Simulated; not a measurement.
# CH6InNTe: a spread of methods and bases

Aim: run CH6InNTe under a spread of inputs, and see what each costs and gives.

Computed with an electronic-structure code, Gaussian basis. Level: the settings change from run to run.

## 1. The molecule

The geometry comes from an earlier relaxation with PBE0-D4 in a triple-zeta def2 set; it is a stationary point, not always the lowest conformer. In, Te take a core potential in def2 sets; no spin-orbit term is included.

10 atoms, charge 0, spin multiplicity 1.

Atoms are counted from 1 here; the program's logs count them from 0.

Bond lengths: C1–In2 2.142 Å, C1–H5 1.090 Å, C1–H6 1.090 Å, C1–H7 1.091 Å, In2–N3 2.017 Å, In2–Te4 2.702 Å, N3–H8 1.008 Å, N3–H9 1.008 Å, Te4–H10 1.658 Å. Angles: In2–C1–H5 109.5°, In2–C1–H6 110.4°, In2–C1–H7 109.5°, H5–C1–H6 109.4°, H5–C1–H7 108.6°, H6–C1–H7 109.4°, C1–In2–N3 122.4°, C1–In2–Te4 124.3°, N3–In2–Te4 113.1°, In2–N3–H8 120.6°, In2–N3–H9 120.2°, H8–N3–H9 110.0°, In2–Te4–H10 90.2°.

Coordinates:

```csv
atom,x (Å),y (Å),z (Å)
C1,-1.23193,1.16500,0.31789
In2,0.27580,-0.28467,-0.14259
N3,1.32011,-1.25135,1.28736
Te4,0.84521,-1.14874,-2.63861
H5,-2.18522,0.84643,-0.10465
H6,-1.33336,1.27670,1.39752
H7,-0.95980,2.12556,-0.12095
H8,2.15930,-1.75894,1.05550
H9,1.40000,-0.85545,2.21124
H10,-0.29011,-0.11454,-3.26272
```

## 2. wPBEh/def2-TZVP

This run has high accuracy, the search for lower states set to full.

The input, in.yaml:

```yaml
crystal:
  periodic: [false, false, false]
  atoms:
    - {symbol: C, position_ang: [-1.231928, 1.164999, 0.317893]}
    - {symbol: In, position_ang: [0.275797, -0.284673, -0.142587]}
    - {symbol: N, position_ang: [1.320110, -1.251352, 1.287362]}
    - {symbol: Te, position_ang: [0.845208, -1.148741, -2.638607]}
    - {symbol: H, position_ang: [-2.185217, 0.846428, -0.104648]}
    - {symbol: H, position_ang: [-1.333363, 1.276705, 1.397515]}
    - {symbol: H, position_ang: [-0.959796, 2.125565, -0.120947]}
    - {symbol: H, position_ang: [2.159304, -1.758943, 1.055497]}
    - {symbol: H, position_ang: [1.400005, -0.855451, 2.211236]}
    - {symbol: H, position_ang: [-0.290109, -0.114539, -3.262715]}
basis:
  gaussian: {orbitals: def2-TZVP}
hamiltonian: {xc: {name: wPBEh}}
accuracy: high
scf: {lower_state_search: full}
output: {forces: true}
```

The run is started by

```
dft run in.yaml --threads 2 --pin off --events-out ev --progress --plain --max-ram 32768MiB --backend cpu
```

What it wrote:

```text
Functional definition: wPBEh
  name "wPBEh"
  cite "Heyd, Scuseria & Ernzerhof, J. Chem. Phys. 118, 8207 (2003) doi:10.1063/1.1564060"
  cite "Krukau, Vydrov, Izmaylov & Scuseria, J. Chem. Phys. 125, 224106 (2006) doi:10.1063/1.2404663"
  cite "Heyd & Scuseria, J. Chem. Phys. 120, 7274 (2004) doi:10.1063/1.1668634"
  cite "Ernzerhof & Perdew, J. Chem. Phys. 109, 3313 (1998) doi:10.1063/1.476928"
  cite "Perdew, Burke & Ernzerhof, Phys. Rev. Lett. 77, 3865 (1996) doi:10.1103/PhysRevLett.77.3865"
  parent pbe
  parameter a = 0.25
  parameter omega = 0.11/bohr
  exchange = wpbe_x - a*pbe_x_sr(omega) + a*exact_x_sr(omega)
  correlation = pbe_c
3899 factors; integrals over basis functions are off by at most 5.9e-8 eV
137 factors; integrals over basis functions are off by at most 1.3e-9 eV
mean field evaluation 1: about -15076.2538 eV, gradient 8.6e1 eV
mean field evaluation 2: about -15076.3884 eV, gradient 8.6e1 eV
mean field evaluation 4: about -15088.5630 eV, gradient 3.6e1 eV
mean field evaluation 8: about -15091.7404 eV, gradient 1.4e0 eV
mean field evaluation 16: about -15091.7658 eV, gradient 5.8e-4 eV
mean field evaluation 32: about -15062.9009 eV, gradient 6.4e1 eV
mean field -15091.76578601 eV, -554.6121630695 hartree, gradient 4.5e-8 eV, S^2 0.000000; 0 other end points of the search recorded, 0 dependent functions left out
the calculation of the forces begins
reference -15091.76579124 eV, -554.6121632617 hartree; 32, 32 occupied and 166, 166 virtual orbitals, 3899 factors
Total energy: -15091.76579124 eV, -554.6121632617 hartree
Atom 0 at    -1.231928     1.164999     0.317893 Å, force    -0.054704     0.052376     0.021711 eV/Å
Atom 1 at     0.275797    -0.284673    -0.142587 Å, force    -0.004243     0.009760    -0.014931 eV/Å
Atom 2 at     1.320110    -1.251352     1.287362 Å, force     0.042105    -0.027187     0.057888 eV/Å
Atom 3 at     0.845208    -1.148741    -2.638607 Å, force     0.036166    -0.041141    -0.048882 eV/Å
Atom 4 at    -2.185217     0.846428    -0.104648 Å, force     0.012315     0.004864     0.007819 eV/Å
Atom 5 at    -1.333363     1.276705     1.397515 Å, force     0.000462    -0.000419    -0.014248 eV/Å
Atom 6 at    -0.959796     2.125565    -0.120947 Å, force    -0.003406    -0.013515     0.007908 eV/Å
Atom 7 at     2.159304    -1.758943     1.055497 Å, force    -0.005546     0.000890     0.003370 eV/Å
Atom 8 at     1.400005    -0.855451     2.211236 Å, force    -0.000609    -0.004903    -0.002204 eV/Å
Atom 9 at    -0.290109    -0.114539    -3.262715 Å, force    -0.022539     0.019275    -0.018429 eV/Å
Dipole moment:    -0.030704     0.269474     0.294206 e Å
```

It took 32 s on 2 threads of AMD EPYC 7R13, shared host; peak memory 1.3 GiB.

Largest force 0.079 eV/Å, dipole 1.92 D.

## 3. PBE0-DH/def2-SVP

in.yaml: that of step 2 with these lines changed.

```diff
@@ -14,6 +14,3 @@
 basis:
-  gaussian: {orbitals: def2-TZVP}
-hamiltonian: {xc: {name: wPBEh}}
-accuracy: high
-scf: {lower_state_search: full}
-output: {forces: true}
+  gaussian: {orbitals: def2-SVP}
+hamiltonian: {xc: {name: PBE0-DH}}
```

Same command.

What it wrote:

```text
Functional definition: PBE0-DH
  name "PBE0-DH"
  cite "Brémond & Adamo, J. Chem. Phys. 135, 024106 (2011) doi:10.1063/1.3604569"
  cite "Perdew, Burke & Ernzerhof, Phys. Rev. Lett. 77, 3865 (1996) doi:10.1103/PhysRevLett.77.3865"
  parameter a = 1/2
  parameter c = 1/8
  exchange = (1 - a)*pbe_x + a*exact_x
  correlation = (1 - c)*pbe_c + c*(mp2_os + mp2_ss)
1274 factors; integrals over basis functions are off by at most 1.2e-3 eV
mean field evaluation 1: about -15072.6767 eV, gradient 5.6e1 eV
mean field evaluation 2: about -15072.9593 eV, gradient 5.6e1 eV
mean field evaluation 4: about -15079.8277 eV, gradient 9.4e0 eV
mean field evaluation 8: about -15080.0648 eV, gradient 4.7e-1 eV
mean field evaluation 16: about -15080.0656 eV, gradient 2.5e-4 eV
mean field -15080.06556836 eV, -554.1821880017 hartree, gradient 7.3e-6 eV, S^2 0.000000; 0 other end points of the search recorded, 0 dependent functions left out
10 core orbitals not correlated: weight in the atoms' cores, before any rotation towards them, 1.000 or more for the frozen orbitals, at most 0.000 for the correlated occupied ones
reference -15080.06559045 eV, -554.1821888135 hartree; 22, 22 occupied and 78, 78 virtual orbitals, 1274 factors
second order -18.16222131 eV of doubles, -0.00000000 eV of singles
Total energy: -15082.33586812 eV, -554.2656199788 hartree
```

Wall time 4.2 s (2 threads of AMD EPYC 7R13, shared host).

## 4. BLYP/def2-TZVPP

This run has atoms shaken by 0.03 Å, D3(BJ) dispersion, the search for lower states set to light.

The input, in.yaml:

```yaml
crystal:
  periodic: [false, false, false]
  atoms:
    - {symbol: C, position_ang: [-1.204414, 1.097197, 0.350364]}
    - {symbol: In, position_ang: [0.317403, -0.365706, -0.163701]}
    - {symbol: N, position_ang: [1.331103, -1.288012, 1.225478]}
    - {symbol: Te, position_ang: [0.883786, -1.161247, -2.640093]}
    - {symbol: H, position_ang: [-2.142936, 0.823936, -0.134742]}
    - {symbol: H, position_ang: [-1.357584, 1.270204, 1.408445]}
    - {symbol: H, position_ang: [-0.933464, 2.140681, -0.101264]}
    - {symbol: H, position_ang: [2.125270, -1.798074, 1.024515]}
    - {symbol: H, position_ang: [1.404533, -0.852601, 2.245102]}
    - {symbol: H, position_ang: [-0.281584, -0.100320, -3.288196]}
basis:
  gaussian: {orbitals: def2-TZVPP}
hamiltonian: {xc: {name: BLYP}, dispersion: d3bj}
scf: {lower_state_search: light}
output: {forces: true}
```

The command is unchanged.

What it wrote:

```text
Functional definition: BLYP
  name "BLYP"
  cite "Becke, Phys. Rev. A 38, 3098 (1988) doi:10.1103/PhysRevA.38.3098"
  cite "Lee, Yang & Parr, Phys. Rev. B 37, 785 (1988) doi:10.1103/PhysRevB.37.785"
  parameter beta = 0.0042
  parameter a = 0.04918
  parameter b = 0.132
  parameter c = 0.2533
  parameter d = 0.349
  exchange = b88_x(beta = beta)
  correlation = lyp_c(a = a, b = b, c = c, d = d)
1463 factors; their error is unknown
mean field evaluation 1: about -15066.5851 eV, gradient 1.1e2 eV
mean field evaluation 2: about -14941.5088 eV, gradient 1.9e2 eV
mean field evaluation 4: about -15088.5564 eV, gradient 2.5e1 eV
mean field evaluation 8: about -15090.3016 eV, gradient 8.6e-1 eV
mean field evaluation 16: about -15090.1615 eV, gradient 7.5e-3 eV
mean field -15090.16148915 eV, -554.5532062476 hartree, gradient 4.0e-5 eV, S^2 0.000000; 0 other end points of the search recorded, 0 dependent functions left out
the calculation of the forces begins
reference -15090.16189467 eV, -554.5532211499 hartree; 32, 32 occupied and 214, 214 virtual orbitals, 1463 factors
Total energy: -15090.63526927 eV, -554.5706173459 hartree
Atom 0 at    -1.204414     1.097197     0.350364 Å, force     0.279886     2.017031    -1.172330 eV/Å
Atom 1 at     0.317403    -0.365706    -0.163701 Å, force    -1.178896     1.261065    -0.649100 eV/Å
Atom 2 at     1.331103    -1.288012     1.225478 Å, force    -0.887974     1.567482     4.573549 eV/Å
Atom 3 at     0.883786    -1.161247    -2.640093 Å, force    -0.110467    -0.004978    -0.891238 eV/Å
Atom 4 at    -2.142936     0.823936    -0.134742 Å, force    -0.146961    -0.139325     0.075458 eV/Å
Atom 5 at    -1.357584     1.270204     1.408445 Å, force    -0.003645    -0.222487     0.398105 eV/Å
Atom 6 at    -0.933464     2.140681    -0.101264 Å, force    -0.220888    -1.647919     0.606165 eV/Å
Atom 7 at     2.125270    -1.798074     1.024515 Å, force     2.143304    -1.355073    -0.374239 eV/Å
Atom 8 at     1.404533    -0.852601     2.245102 Å, force    -0.135696    -1.233746    -2.729368 eV/Å
Atom 9 at    -0.281584    -0.100320    -3.288196 Å, force     0.261337    -0.242051     0.163000 eV/Å
Dipole moment:     0.034543     0.160068     0.297067 e Å
```

Run time: 5.5 s. Hardware: 2 threads of AMD EPYC 7R13, shared host.

Largest force 4.916 eV/Å, dipole 1.63 D.

(Part 1 of 2 ends here.)
